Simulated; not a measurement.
# Molecular dynamics of SrGaH5

Input:

```yaml
accuracy: low
crystal:
  lattice:
    - [8.793273, 0.0, 0.0]
    - [0.0, 4.770725, 0.0]
    - [0.0, 0.0, 8.956834]
  atoms:
    - { symbol: Sr, position: [0.493766, 0.75, 0.681696] }
    - { symbol: Sr, position: [0.506234, 0.25, 0.318304] }
    - { symbol: Sr, position: [0.006234, 0.25, 0.181696] }
    - { symbol: Sr, position: [0.993766, 0.75, 0.818304] }
    - { symbol: Ga, position: [0.333476, 0.75, 0.084624] }
    - { symbol: Ga, position: [0.666524, 0.25, 0.915376] }
    - { symbol: Ga, position: [0.166524, 0.25, 0.584624] }
    - { symbol: Ga, position: [0.833476, 0.75, 0.415376] }
    - { symbol: H, position: [0.773841, 0.024936, 0.329198] }
    - { symbol: H, position: [0.226159, 0.524936, 0.670802] }
    - { symbol: H, position: [0.726159, 0.524936, 0.829198] }
    - { symbol: H, position: [0.273841, 0.024936, 0.170802] }
    - { symbol: H, position: [0.516363, 0.75, 0.098029] }
    - { symbol: H, position: [0.483637, 0.25, 0.901971] }
    - { symbol: H, position: [0.983637, 0.25, 0.598029] }
    - { symbol: H, position: [0.016363, 0.75, 0.401971] }
    - { symbol: H, position: [0.481519, 0.75, 0.41274] }
    - { symbol: H, position: [0.518481, 0.25, 0.58726] }
    - { symbol: H, position: [0.018481, 0.25, 0.91274] }
    - { symbol: H, position: [0.981519, 0.75, 0.08726] }
    - { symbol: H, position: [0.726159, 0.975064, 0.829198] }
    - { symbol: H, position: [0.273841, 0.475064, 0.170802] }
    - { symbol: H, position: [0.773841, 0.475064, 0.329198] }
    - { symbol: H, position: [0.226159, 0.975064, 0.670802] }
    - { symbol: H, position: [0.282724, 0.75, 0.911085] }
    - { symbol: H, position: [0.717276, 0.25, 0.088915] }
    - { symbol: H, position: [0.217276, 0.25, 0.411085] }
    - { symbol: H, position: [0.782724, 0.75, 0.588915] }
basis:
  ecutwfc: 420.0
kpoints:
  mp_grid: { grid: [1, 2, 1] }
hamiltonian:
  xc: pbe
scf:
  occupations: { method: fermi_dirac, width: 0.05 }
  lower_state_search: "off"
md:
  timestep: 0.75
  n_steps: 400
  ensemble: nvt_nose_hoover
  temperature: 1200.0
  initial_velocities: maxwell_boltzmann
  seed: 162361
  nose_hoover: { tau: 50.0, chain_length: 1 }
```

Command:

```bash
$ dft run input.yaml --threads 1 --pin off --max-ram 3072MiB --backend cpu --events-out ev --progress --plain --runs-dir out
```

It starts from an unrelaxed structure (largest force component 0.17 eV/Å).

Output, in part (step lines):

```
md step     0: t =     0.00 fs  T =  1200.0 K  F+E_penalty+E_count = -29632.24520430 eV  E_kin = 4.188024 eV  conserved = -29628.05718033 eV  (8 SCF iters)
md step     1: t =     0.75 fs  T =  1179.7 K  F+E_penalty+E_count = -29632.17378350 eV  E_kin = 4.117020 eV  conserved = -29628.05676705 eV  (7 SCF iters)
md step     2: t =     1.50 fs  T =  1123.8 K  F+E_penalty+E_count = -29631.97699437 eV  E_kin = 3.922194 eV  conserved = -29628.05484486 eV  (7 SCF iters)
md step     3: t =     2.25 fs  T =  1041.6 K  F+E_penalty+E_count = -29631.68670418 eV  E_kin = 3.635355 eV  conserved = -29628.05154339 eV  (7 SCF iters)
md step     4: t =     3.00 fs  T =   948.1 K  F+E_penalty+E_count = -29631.35577008 eV  E_kin = 3.308721 eV  conserved = -29628.04758704 eV  (7 SCF iters)
md step     5: t =     3.75 fs  T =   860.5 K  F+E_penalty+E_count = -29631.04618237 eV  E_kin = 3.003031 eV  conserved = -29628.04429824 eV  (5 SCF iters)
md step     6: t =     4.50 fs  T =   793.2 K  F+E_penalty+E_count = -29630.80897592 eV  E_kin = 2.768124 eV  conserved = -29628.04291958 eV  (3 SCF iters)
md step     7: t =     5.25 fs  T =   752.3 K  F+E_penalty+E_count = -29630.66592809 eV  E_kin = 2.625571 eV  conserved = -29628.04369464 eV  (4 SCF iters)
[... lines left out ...]
```

The steps, from the saved trajectory:

| time (fs) | T (K) | potential energy less start (eV) | conserved less start (meV/atom) |
| --- | --- | --- | --- |
| 0.0 | 1200 | 0.000 | 0.00 |
| 9.8 | 721 | 1.698 | 0.25 |
| 19.5 | 860 | 1.307 | 0.14 |
| 29.2 | 664 | 2.152 | 0.28 |
| 39.0 | 720 | 2.204 | 0.39 |
| 48.8 | 740 | 2.451 | 0.25 |
| 58.5 | 662 | 3.123 | 0.50 |
| 68.2 | 627 | 3.739 | 0.60 |
| 78.0 | 859 | 3.499 | 0.51 |
| 87.8 | 908 | 4.224 | 0.89 |
| 97.5 | 1103 | 4.424 | 0.64 |
| 107.2 | 1404 | 4.580 | 1.02 |
| 117.0 | 1590 | 5.261 | 0.83 |
| 126.8 | 1507 | 6.742 | 1.17 |
| 136.5 | 1769 | 6.941 | 1.02 |
| 146.2 | 1782 | 7.776 | 0.72 |
| 156.0 | 1896 | 8.110 | 1.18 |
| 165.8 | 1872 | 8.708 | 1.12 |
| 175.5 | 1708 | 9.614 | 1.28 |
| 185.2 | 2218 | 7.887 | 1.00 |
| 195.0 | 1881 | 8.765 | 1.07 |
| 204.8 | 1579 | 9.352 | 1.21 |
| 214.5 | 1764 | 8.058 | 0.97 |
| 224.2 | 1675 | 7.600 | 1.03 |
| 234.0 | 1369 | 7.797 | 1.04 |
| 243.8 | 1323 | 7.136 | 0.46 |
| 253.5 | 1084 | 7.258 | 0.82 |
| 263.2 | 1059 | 6.675 | 0.87 |
| 273.0 | 733 | 7.238 | 0.86 |
| 282.8 | 954 | 6.031 | 0.76 |
| 292.5 | 784 | 6.177 | 0.71 |

The run went to its last step. The conserved energy stayed within 1.7 meV per atom of its start (net change 0.11 meV per atom), so there is no drift, though single steps change it by up to 61 meV in the whole system, a sign of fast motions only just resolved. The mean temperature of the second half is 20 % above the set value. A run of 0.3 ps of so small a system gives no equilibrium averages. Limits of this set-up: coarse k mesh, low accuracy level.

Mean squared displacements from the first frame to the last, about the centre of mass: Sr 1.72 Å², Ga 0.63 Å², H 3.56 Å².

Last frame:

```xyz
28
Lattice="8.7933 0.0000 0.0000 0.0000 4.7707 0.0000 0.0000 0.0000 8.9568" Properties=species:S:1:pos:R:3
Sr 2.829 3.105 6.168
Sr 5.564 1.306 4.208
Sr 0.817 1.302 1.694
Sr 8.141 3.902 7.779
Ga 2.634 3.433 0.287
Ga 5.617 1.544 7.337
Ga 1.946 0.801 4.436
Ga 7.742 3.698 3.513
H 6.343 -0.391 2.721
H 0.855 2.126 4.287
H 5.939 2.921 7.878
H 2.183 -0.039 -0.873
H 4.245 3.101 0.171
H 4.157 1.529 6.634
H 11.178 0.257 2.994
H 0.141 4.550 3.267
H 4.892 3.712 5.165
H 1.007 2.156 7.019
H -0.400 1.676 8.538
H 8.447 3.552 1.399
H 6.589 5.595 6.286
H 1.762 3.852 1.444
H 7.728 2.049 2.920
H 0.855 1.892 6.238
H 2.041 1.978 8.423
H 5.656 0.387 -0.370
H 3.289 1.500 4.139
H 7.053 3.426 4.976
```

Run time: 9.1 min on 1 thread of AMD EPYC 9R45 96-Core Processor (Zen 5) (shared host), peak memory 0.64 GiB.
